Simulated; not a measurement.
# Ti: pulling the crystal apart

Aim: for Ti, open the crystal across a (1 1 1) plane.

Computed with an electronic-structure code (DFT r2SCAN, scalar-relativistic, plane waves, PAW, unless a step's input says otherwise).

### 1 The structure to begin with

Symmetry: Fm-3m, No. 225, cubic system. The conventional cell has a = 4.060 Å, b = 4.060 Å, c = 4.060 Å, α = 90.00°, β = 90.00°, γ = 90.00°. Around Ti (site symmetry m-3m) lie 12 Ti at 2.87 Å.

As a file:

```xyz
6
Lattice="2.0300 -2.0300 0.0000 2.0300 0.0000 -2.0300 8.1200 8.1200 8.1200" Properties=species:S:1:pos:R:3 pbc="T T T"
Ti    4.0600    0.0000    0.0000
Ti    0.0000    0.0000    0.0000
Ti    4.0600    2.0300    2.0300
Ti    8.1200    4.0600    4.0600
Ti    4.0600    4.0600    4.0600
Ti    8.1200    6.0900    6.0900
```

No relaxation comes first: the listed cell is the starting point.

### 2 Zero of energy

The cell is repeated 6 times, 6 atoms in all. Reference values: F = -15025.7935 eV; pressure 4.40 GPa; largest force 0.000 eV/Å; gap on the mesh none (metal). It was computed beforehand with the settings of the runs below.

### 3 Setting up pulling the crystal apart

The cut lies on the cell's a–b face, a (1 1 1) plane of area 7.14 Å², between layers 2.34 Å apart (Ti below, Ti above); the cell is 14.1 Å thick. Vector c is lengthened by d along the normal with the atoms' Cartesian places fixed: one unrelaxed cut per cell.

### 4 Point d = 1.00 Å

The input, input.yaml:

```yaml
crystal:
  lattice:
    - [2.03, -2.03, 0.0]
    - [2.03, 0.0, -2.03]
    - [8.6973502692, 8.6973502692, 8.6973502692]
  atoms:
    - { symbol: Ti, position: [0.6666666667, 0.6666666667, 0.0777859132] }
    - { symbol: Ti, position: [0.0, 0.0, 0.8558006484] }
    - { symbol: Ti, position: [0.3333333333, 0.3333333333, 0.2333888603] }
    - { symbol: Ti, position: [0.6666666667, 0.6666666667, 0.5445947543] }
    - { symbol: Ti, position: [0.0, 0.0, 0.3889918073] }
    - { symbol: Ti, position: [0.3333333333, 0.3333333333, 0.7001977014] }
basis:
  ecutwfc: 500
kpoints:
  mp_grid: { grid: [19, 19, 4] }
hamiltonian:
  xc: r2scan
scf:
  occupations: { method: gaussian, width: 0.15 }
output:
  forces: true
  stress: true
  eigenvalues: true
```

Launch:

```sh
$ dft run input.yaml --threads 2 --pin off --max-ram 5120MiB --backend cpu --events-out ev --progress --plain --runs-dir out
```

Standard output (excerpt; [...] marks lines left out):

```text
Warning: RAYON_NUM_THREADS=2 ignored (pool sized by the plan → 2); use --threads N
[...]
Pseudopotentials: kind: paw
Pseudopotential: Ti, paw, valence charge 12, recommended cutoff 500 eV (meta_gga), Ti.paw
Functional definition: r2SCAN
[...]
Crystal: 6 atoms, lattice volume = 107.523 Å³
Basis set: ecut = 500 eV, 2695 PW (Γ), exchange–correlation on 96×96×480 points (64 copies of the dense FFT grid, shifted against one another)
Bands: 44, of which v1, the nominal top of the filled ones, is band 36 counted from 1 (35 counted from 0)
Symmetry: 12 space group operations
Space group: P-3m1 (ITA 164), of the structure as read, at distance tolerance 4.8e-5 Å
k-points: 150 of 1444
[...]
SCF iter   1: F=—  HF=-15025.091838 eV  |F-HF|=—  |Δ(HF+E_count)|=         —  Δρ=2.11e-2  dr2=5.92e0  dr2_τ=7.17e-2  ethr=1.77e-3  ⟨swp⟩=5.9  Hψ=26712  notcnv=0
[...]
SCF iter  10: F=-15025.144071 eV  HF=-15025.144071 eV  |F-HF|=4.88e-8  |Δ(HF+E_count)|=   5.72e-8  Δρ=4.57e-6  dr2=7.60e-8  dr2_τ=1.41e-9  ethr=1.39e-10  ⟨swp⟩=7.9  Hψ=24012  notcnv=0
the search or the solves at the SCF's close seem to have found levels that the self-consistency loop had missed (the run counts 1). By its estimate they hold under 1e-12 electrons; where the run keeps them, the occupations were computed again with them
[...]
SCF converged after 10 iterations
Free energy (F): -15025.144071 eV
[...]
E sigma→0 (E₀):  -15025.092161 eV
Entropy (-TS):   -0.103821 eV (-17.303 meV/atom)
Fermi energy:    12.791617 eV
[...]
--- Forces (eV/Å), atoms counted from 1 ---
  atom   1  Ti    -0.49363327    -0.49363327    -0.49363327
  atom   2  Ti     0.49363327     0.49363327     0.49363327
  atom   3  Ti    -0.17716790    -0.17716790    -0.17716790
  atom   4  Ti     0.03256892     0.03256892     0.03256892
  atom   5  Ti    -0.03256892    -0.03256892    -0.03256892
  atom   6  Ti     0.17716790     0.17716790     0.17716790
[...]
--- Stress (GPa, compression-positive) ---
        0.238973      -1.934268      -1.934268
       -1.934268       0.238973      -1.934268
       -1.934268      -1.934268       0.238973
  P = ⅓ Tr σ = 0.2390 GPa (2.390 kbar)
--- Band table (eV; the first three rows and the last of 150) ---
[...]
```

Run time: 45 s. Hardware: 2 threads of Arm Neoverse V2, shared host; peak memory 1 GiB.

### 5 d = 3.00 Å

The input, input.yaml:

```yaml
crystal:
  lattice:
    - [2.03, -2.03, 0.0]
    - [2.03, 0.0, -2.03]
    - [9.8520508076, 9.8520508076, 9.8520508076]
  atoms:
    - { symbol: Ti, position: [0.6666666667, 0.6666666667, 0.0686690869] }
    - { symbol: Ti, position: [0.0, 0.0, 0.7554973219] }
    - { symbol: Ti, position: [0.3333333333, 0.3333333333, 0.2060347339] }
    - { symbol: Ti, position: [0.6666666667, 0.6666666667, 0.4807660279] }
    - { symbol: Ti, position: [0.0, 0.0, 0.3434003809] }
    - { symbol: Ti, position: [0.3333333333, 0.3333333333, 0.6181316749] }
basis:
  ecutwfc: 500
kpoints:
  mp_grid: { grid: [19, 19, 4] }
hamiltonian:
  xc: r2scan
scf:
  occupations: { method: gaussian, width: 0.15 }
output:
  forces: true
  stress: true
  eigenvalues: true
  write_density: true
  write_potential: true
  elf: true
  volumetric_format: npy
```

Launch:

```sh
$ dft run input.yaml --threads 2 --pin off --max-ram 5120MiB --backend cpu --events-out ev --progress --plain --runs-dir out
```

Standard output:

```text
[... 34 lines left out ...]
SCF 1 converged in 10 iterations: F = -15024.063704 eV  dr2 = 3.95e-8
SCF converged after 10 iterations
Free energy (F): -15024.063704 eV
Harris-Foulkes:  -15024.063704 eV  (|F-HF|=3.23e-8)
Internal energy: -15023.954104 eV  (E = F + TS)
E sigma→0 (E₀):  -15024.008904 eV
Entropy (-TS):   -0.109600 eV (-18.267 meV/atom)
Fermi energy:    10.832522 eV
--- Per-component energies (eV) ---
  E_band       = -1197.243877
  E_kinetic    = 1636.524642
  E_local      = -11049.100487  (includes V_loc(G=0)·N_el)
  E_nonlocal   = 46.555009
  E_hartree    = 4995.782938
  E_xc         = -555.578542
  E_vxc        = -794.906694  (∫ρ·V_xc dr)
  E_paw        = -6341.776752  (= ΣΔE_a)
  E_vpaw       = -1083.083784  (= ΣTr[D̂ρ^β])
  E_aug_tail   = 0.000504  (compensation charges beyond the density's cutoff)
  E_vtau       = 55.220809  (kinetic-family band-sum trace: ∫τ·v_τ [+ j·A + Jᵃ·Aᵃ] dr)
  E_ewald      = -3754.840674
  E_core_change = -1.520743  (= ΣΔE_core)
  E_smearing   = -0.109600  (= −TS)
  E_closure    = 0.000000  (closes the sum)
  Σ components = -15024.063704   (vs F -15024.063704, Δ=0.00e0)
--- Forces (eV/Å), atoms counted from 1 ---
  atom   1  Ti     0.04446512     0.04446512     0.04446512
  atom   2  Ti    -0.04446512    -0.04446512    -0.04446512
  atom   3  Ti    -0.25969534    -0.25969534    -0.25969534
  atom   4  Ti     0.01291967     0.01291967     0.01291967
  atom   5  Ti    -0.01291967    -0.01291967    -0.01291967
  atom   6  Ti     0.25969534     0.25969534     0.25969534
  max |Σ_I F_I| component: 5.55e-17 eV/Å
--- Stress (GPa, compression-positive) ---
        0.679658      -0.720354      -0.720354
       -0.720354       0.679658      -0.720354
       -0.720354      -0.720354       0.679658
  P = ⅓ Tr σ = 0.6797 GPa (6.797 kbar)
--- Band table (eV; the first three rows and the last of 150) ---
  k-point 0: bands = ["-48.4062", "-48.4062", "-48.1442", "-48.1239", "-48.0702", "-48.0158", "-23.7680", "-23.7490", "-23.5503", "-23.3569", "-23.2579", "-23.2579", "-23.2579", "-23.2579", "-23.1489", "-22.9954", "-22.9954", "-22.9855", "-22.9855", "-22.9684", "-22.9443", "-22.9443", "-22.9050", "-22.9050", "4.4491", "4.9795", "5.7236", "6.7032", "7.4117", "7.9323", "10.1566", "10.8434", "11.0096", "11.1928", "11.3891", "11.7344", "11.7661", "11.7661", "11.7861", "11.7976", "11.7976", "11.9179", "11.9179", "11.9329"]
  k-point 1: bands = ["-48.4062", "-48.4062", "-48.1442", "-48.1239", "-48.0702", "-48.0158", "-23.7680", "-23.7490", "-23.5503", "-23.3569", "-23.2579", "-23.2579", "-23.2579", "-23.2579", "-23.1489", "-22.9954", "-22.9954", "-22.9855", "-22.9855", "-22.9684", "-22.9443", "-22.9443", "-22.9050", "-22.9050", "4.4522", "4.9665", "5.7517", "6.6586", "7.4510", "7.9208", "10.1636", "10.8616", "11.0035", "11.1344", "11.3949", "11.7227", "11.7661", "11.7661", "11.7976", "11.7976", "11.8331", "11.9179", "11.9179", "11.9329"]
  k-point 2: bands = ["-48.4062", "-48.4062", "-48.1442", "-48.1239", "-48.0702", "-48.0158", "-23.7680", "-23.7490", "-23.5503", "-23.3569", "-23.2580", "-23.2580", "-23.2579", "-23.2579", "-23.1489", "-22.9955", "-22.9955", "-22.9855", "-22.9855", "-22.9684", "-22.9443", "-22.9443", "-22.9050", "-22.9050", "4.4555", "4.9538", "5.7808", "6.6152", "7.4891", "7.9079", "10.1708", "10.8924", "10.9845", "11.0820", "11.3984", "11.7182", "11.7661", "11.7661", "11.7975", "11.7975", "11.8695", "11.9179", "11.9179", "11.9329"]
  k-point 149: bands = ["-48.2906", "-48.2906", "-48.0034", "-48.0034", "-47.9594", "-47.9546", "-23.7222", "-23.7217", "-23.6573", "-23.6571", "-23.6061", "-23.6042", "-23.4799", "-23.4685", "-23.4412", "-23.3944", "-23.3907", "-23.3490", "-23.3029", "-23.2881", "-23.1581", "-23.1307", "-23.0977", "-23.0786", "9.3970", "9.4029", "9.4537", "9.4628", "9.4841", "9.5851", "9.6600", "9.7146", "9.8023", "10.0921", "10.1710", "10.6061", "10.7059", "10.8220", "10.8838", "10.9855", "11.0091", "11.2308", "11.2450", "13.0489"]
```

It took 54 s on 2 threads of Arm Neoverse V2, shared host; peak memory 1.1 GiB.

Density in a lattice plane of the grid's cell (edges 2.87 and 17.06 Å, at 0.000 of the third edge), which holds Ti.

Ten even steps from ' ' (0.01 e/Å³) to '@' (9.99 e/Å³):
```
            
            
            
..          
@@++      ++
            
            
            
            
            
            
            
@@++      ++
..          
            
            
            
            
            
            
```
Columns run along the first of these edges and rows up along the second, over one cell in 6 and 20 even steps from the bottom left corner. Atoms in the plane (fractional): Ti at (1.00, 0.76), Ti at (1.00, 0.34).

ELF in the same plane.

Ten even steps from ' ' (0.03) to '@' (0.78):
```
==--::..::--
      ..    
    --++--  
##--..==..--
  ##..::..##
::..--++--..
@@**..  ..**
**::..--..::
@@%%==::==%%
**::..--..::
%%++......++
::..--**--..
  ##..::..##
**--..++..--
%%++......++
**::..==..::
%%**--::--**
**--..::..--
**--..::..--
@@##::..::##
```
Columns run along the first of these edges and rows up along the second, over one cell in 6 and 20 even steps from the bottom left corner. Atoms in the plane (fractional): Ti at (1.00, 0.76), Ti at (1.00, 0.34).

Both are smooth fields of the valence electrons: close to the nuclei they are not physical.

Outside the cores ELF peaks at 0.79 between the atoms, 2.0 Å from Ti; 0.74 outside the outer layer, 1.9 Å from Ti.

### 6 d = 0.50 Å

The input, input.yaml:

```yaml
crystal:
  lattice:
    - [2.03, -2.03, 0.0]
    - [2.03, 0.0, -2.03]
    - [8.4086751346, 8.4086751346, 8.4086751346]
  atoms:
    - { symbol: Ti, position: [0.6666666667, 0.6666666667, 0.0804563528] }
    - { symbol: Ti, position: [0.0, 0.0, 0.8851808259] }
    - { symbol: Ti, position: [0.3333333333, 0.3333333333, 0.2414012474] }
    - { symbol: Ti, position: [0.6666666667, 0.6666666667, 0.5632910366] }
    - { symbol: Ti, position: [0.0, 0.0, 0.402346142] }
    - { symbol: Ti, position: [0.3333333333, 0.3333333333, 0.7242359312] }
basis:
  ecutwfc: 500
kpoints:
  mp_grid: { grid: [19, 19, 4] }
hamiltonian:
  xc: r2scan
scf:
  occupations: { method: gaussian, width: 0.15 }
output:
  forces: true
  stress: true
  eigenvalues: true
```

Launch:

```sh
$ dft run input.yaml --threads 2 --pin off --max-ram 5120MiB --backend cpu --events-out ev --progress --plain --runs-dir out
```

Standard output (excerpt; [...] marks lines left out):

```text
[...]
SCF converged after 10 iterations
Free energy (F): -15025.607684 eV
[...]
E sigma→0 (E₀):  -15025.555750 eV
Entropy (-TS):   -0.103867 eV (-17.311 meV/atom)
Fermi energy:    13.309505 eV
[...]
--- Forces (eV/Å), atoms counted from 1 ---
  atom   1  Ti    -0.42049799    -0.42049799    -0.42049799
  atom   2  Ti     0.42049799     0.42049799     0.42049799
  atom   3  Ti    -0.14661630    -0.14661630    -0.14661630
  atom   4  Ti     0.01055278     0.01055278     0.01055278
  atom   5  Ti    -0.01055278    -0.01055278    -0.01055278
  atom   6  Ti     0.14661630     0.14661630     0.14661630
[...]
--- Stress (GPa, compression-positive) ---
        1.272741      -1.422561      -1.422561
       -1.422561       1.272741      -1.422561
       -1.422561      -1.422561       1.272741
  P = ⅓ Tr σ = 1.2727 GPa (12.727 kbar)
--- Band table (eV; the first three rows and the last of 150) ---
[...]
```

It took 38 s on 2 threads of Arm Neoverse V2, shared host; peak memory 1 GiB.

### 7 Point d = 2.00 Å

The input, input.yaml:

```yaml
crystal:
  lattice:
    - [2.03, -2.03, 0.0]
    - [2.03, 0.0, -2.03]
    - [9.2747005384, 9.2747005384, 9.2747005384]
  atoms:
    - { symbol: Ti, position: [0.6666666667, 0.6666666667, 0.0729437388] }
    - { symbol: Ti, position: [0.0, 0.0, 0.8025270432] }
    - { symbol: Ti, position: [0.3333333333, 0.3333333333, 0.2188603997] }
    - { symbol: Ti, position: [0.6666666667, 0.6666666667, 0.5106937215] }
    - { symbol: Ti, position: [0.0, 0.0, 0.3647770606] }
    - { symbol: Ti, position: [0.3333333333, 0.3333333333, 0.6566103823] }
basis:
  ecutwfc: 500
kpoints:
  mp_grid: { grid: [19, 19, 4] }
hamiltonian:
  xc: r2scan
scf:
  occupations: { method: gaussian, width: 0.15 }
output:
  forces: true
  stress: true
  eigenvalues: true
```

Launch:

```sh
$ dft run input.yaml --threads 2 --pin off --max-ram 5120MiB --backend cpu --events-out ev --progress --plain --runs-dir out
```

Standard output (excerpt; [...] marks lines left out):

```text
Warning: RAYON_NUM_THREADS=2 ignored (pool sized by the plan → 2); use --threads N
[...]
[... 3 set-up lines as earlier in the session ...]
[...]
Crystal: 6 atoms, lattice volume = 114.660 Å³
Basis set: ecut = 500 eV, 2879 PW (Γ), exchange–correlation on 96×96×480 points (64 copies of the dense FFT grid, shifted against one another)
Bands: 44, of which v1, the nominal top of the filled ones, is band 36 counted from 1 (35 counted from 0)
[... 1 set-up line as earlier in the session ...]
Space group: P-3m1 (ITA 164), of the structure as read, at distance tolerance 4.9e-5 Å
k-points: 150 of 1444
[...]
SCF iter   1: F=—  HF=-15024.310243 eV  |F-HF|=—  |Δ(HF+E_count)|=         —  Δρ=2.05e-2  dr2=6.71e0  dr2_τ=7.25e-2  ethr=1.77e-3  ⟨swp⟩=6.7  Hψ=27815  notcnv=0
[...]
SCF iter  12: F=-15024.376759 eV  HF=-15024.376759 eV  |F-HF|=8.76e-8  |Δ(HF+E_count)|=   1.95e-8  Δρ=2.60e-6  dr2=9.07e-8  dr2_τ=5.17e-10  ethr=1.39e-10  ⟨swp⟩=9.1  Hψ=23992  notcnv=0
[...]
SCF converged after 12 iterations
Free energy (F): -15024.376759 eV
[...]
E sigma→0 (E₀):  -15024.322331 eV
Entropy (-TS):   -0.108856 eV (-18.143 meV/atom)
Fermi energy:    11.783948 eV
[...]
--- Forces (eV/Å), atoms counted from 1 ---
  atom   1  Ti    -0.18091000    -0.18091000    -0.18091000
  atom   2  Ti     0.18091000     0.18091000     0.18091000
  atom   3  Ti    -0.21982980    -0.21982980    -0.21982980
  atom   4  Ti     0.02973512     0.02973512     0.02973512
  atom   5  Ti    -0.02973512    -0.02973512    -0.02973512
  atom   6  Ti     0.21982980     0.21982980     0.21982980
[...]
--- Stress (GPa, compression-positive) ---
        0.352584      -1.370133      -1.370133
       -1.370133       0.352584      -1.370133
       -1.370133      -1.370133       0.352584
  P = ⅓ Tr σ = 0.3526 GPa (3.526 kbar)
--- Band table (eV; the first three rows and the last of 150) ---
[...]
```

It took 42 s on 2 threads of Arm Neoverse V2, shared host; peak memory 1.1 GiB.

### 8 Point d = 6.00 Å

The input, input.yaml:

```yaml
crystal:
  lattice:
    - [2.03, -2.03, 0.0]
    - [2.03, 0.0, -2.03]
    - [11.5841016151, 11.5841016151, 11.5841016151]
  atoms:
    - { symbol: Ti, position: [0.6666666667, 0.6666666667, 0.0584017092] }
    - { symbol: Ti, position: [0.0, 0.0, 0.6425356275] }
    - { symbol: Ti, position: [0.3333333333, 0.3333333333, 0.1752284928] }
    - { symbol: Ti, position: [0.6666666667, 0.6666666667, 0.4088820601] }
    - { symbol: Ti, position: [0.0, 0.0, 0.2920552765] }
    - { symbol: Ti, position: [0.3333333333, 0.3333333333, 0.5257088438] }
basis:
  ecutwfc: 500
kpoints:
  mp_grid: { grid: [19, 19, 4] }
hamiltonian:
  xc: r2scan
scf:
  occupations: { method: gaussian, width: 0.15 }
output:
  forces: true
  stress: true
  eigenvalues: true
```

Launch:

```sh
$ dft run input.yaml --threads 2 --pin off --max-ram 5120MiB --backend cpu --events-out ev --progress --plain --runs-dir out
```

Standard output (excerpt; [...] marks lines left out):

```text
[...]
SCF converged after 10 iterations
Free energy (F): -15023.925478 eV
[...]
E sigma→0 (E₀):  -15023.868481 eV
Entropy (-TS):   -0.113995 eV (-18.999 meV/atom)
Fermi energy:    8.520282 eV
[...]
--- Forces (eV/Å), atoms counted from 1 ---
  atom   1  Ti     0.16307049     0.16307049     0.16307049
  atom   2  Ti    -0.16307049    -0.16307049    -0.16307049
  atom   3  Ti    -0.28788191    -0.28788191    -0.28788191
  atom   4  Ti    -0.00063050    -0.00063050    -0.00063050
  atom   5  Ti     0.00063050     0.00063050     0.00063050
  atom   6  Ti     0.28788191     0.28788191     0.28788191
[...]
--- Stress (GPa, compression-positive) ---
        0.734497      -0.288835      -0.288835
       -0.288835       0.734497      -0.288835
       -0.288835      -0.288835       0.734497
  P = ⅓ Tr σ = 0.7345 GPa (7.345 kbar)
--- Band table (eV; the first three rows and the last of 150) ---
[...]
```

It took 58 s on 2 threads of Arm Neoverse V2, shared host; peak memory 1.3 GiB.

### 9 At d = -0.30 Å

The input, input.yaml:

```yaml
crystal:
  lattice:
    - [2.03, -2.03, 0.0]
    - [2.03, 0.0, -2.03]
    - [7.9467949192, 7.9467949192, 7.9467949192]
  atoms:
    - { symbol: Ti, position: [0.6666666667, 0.6666666667, 0.0851326025] }
    - { symbol: Ti, position: [0.0, 0.0, 0.9366289272] }
    - { symbol: Ti, position: [0.3333333333, 0.3333333333, 0.2554318675] }
    - { symbol: Ti, position: [0.6666666667, 0.6666666667, 0.5960303973] }
    - { symbol: Ti, position: [0.0, 0.0, 0.4257311324] }
    - { symbol: Ti, position: [0.3333333333, 0.3333333333, 0.7663296623] }
basis:
  ecutwfc: 500
kpoints:
  mp_grid: { grid: [19, 19, 4] }
hamiltonian:
  xc: r2scan
scf:
  occupations: { method: gaussian, width: 0.15 }
output:
  forces: true
  stress: true
  eigenvalues: true
```

Launch:

```sh
$ dft run input.yaml --threads 2 --pin off --max-ram 5120MiB --backend cpu --events-out ev --progress --plain --runs-dir out
```

Standard output (excerpt; [...] marks lines left out):

```text
Warning: RAYON_NUM_THREADS=2 ignored (pool sized by the plan → 2); use --threads N
[...]
[... 3 set-up lines as earlier in the session ...]
[...]
Crystal: 6 atoms, lattice volume = 98.244 Å³
Basis set: ecut = 500 eV, 2475 PW (Γ), exchange–correlation on 96×96×432 points (64 copies of the dense FFT grid, shifted against one another)
Bands: 44, of which v1, the nominal top of the filled ones, is band 36 counted from 1 (35 counted from 0)
[... 1 set-up line as earlier in the session ...]
Space group: P-3m1 (ITA 164), of the structure as read, at distance tolerance 4.6e-5 Å
k-points: 150 of 1444
[...]
SCF iter   1: F=—  HF=-15025.376829 eV  |F-HF|=—  |Δ(HF+E_count)|=         —  Δρ=1.48e-2  dr2=2.28e-1  dr2_τ=6.19e-2  ethr=1.77e-3  ⟨swp⟩=6.0  Hψ=25862  notcnv=0
[...]
SCF iter   8: F=-15025.542759 eV  HF=-15025.542759 eV  |F-HF|=1.78e-8  |Δ(HF+E_count)|=   5.30e-8  Δρ=7.72e-6  dr2=7.67e-8  dr2_τ=1.49e-9  ethr=1.39e-10  ⟨swp⟩=6.7  Hψ=24637  notcnv=0
[...]
SCF converged after 8 iterations
Free energy (F): -15025.542759 eV
[...]
E sigma→0 (E₀):  -15025.493019 eV
Entropy (-TS):   -0.099479 eV (-16.580 meV/atom)
Fermi energy:    14.209649 eV
[...]
--- Forces (eV/Å), atoms counted from 1 ---
  atom   1  Ti     0.77515337     0.77515337     0.77515337
  atom   2  Ti    -0.77515337    -0.77515337    -0.77515337
  atom   3  Ti     0.11031841     0.11031841     0.11031841
  atom   4  Ti     0.02911818     0.02911818     0.02911818
  atom   5  Ti    -0.02911818    -0.02911818    -0.02911818
  atom   6  Ti    -0.11031841    -0.11031841    -0.11031841
[...]
--- Stress (GPa, compression-positive) ---
        7.689510       1.285344       1.285344
        1.285344       7.689510       1.285344
        1.285344       1.285344       7.689510
  P = ⅓ Tr σ = 7.6895 GPa (76.895 kbar)
--- Band table (eV; the first three rows and the last of 150) ---
[...]
```

It took 35 s on 2 threads of Arm Neoverse V2, shared host; peak memory 0.97 GiB.

(Continued in part 2 of 2.)
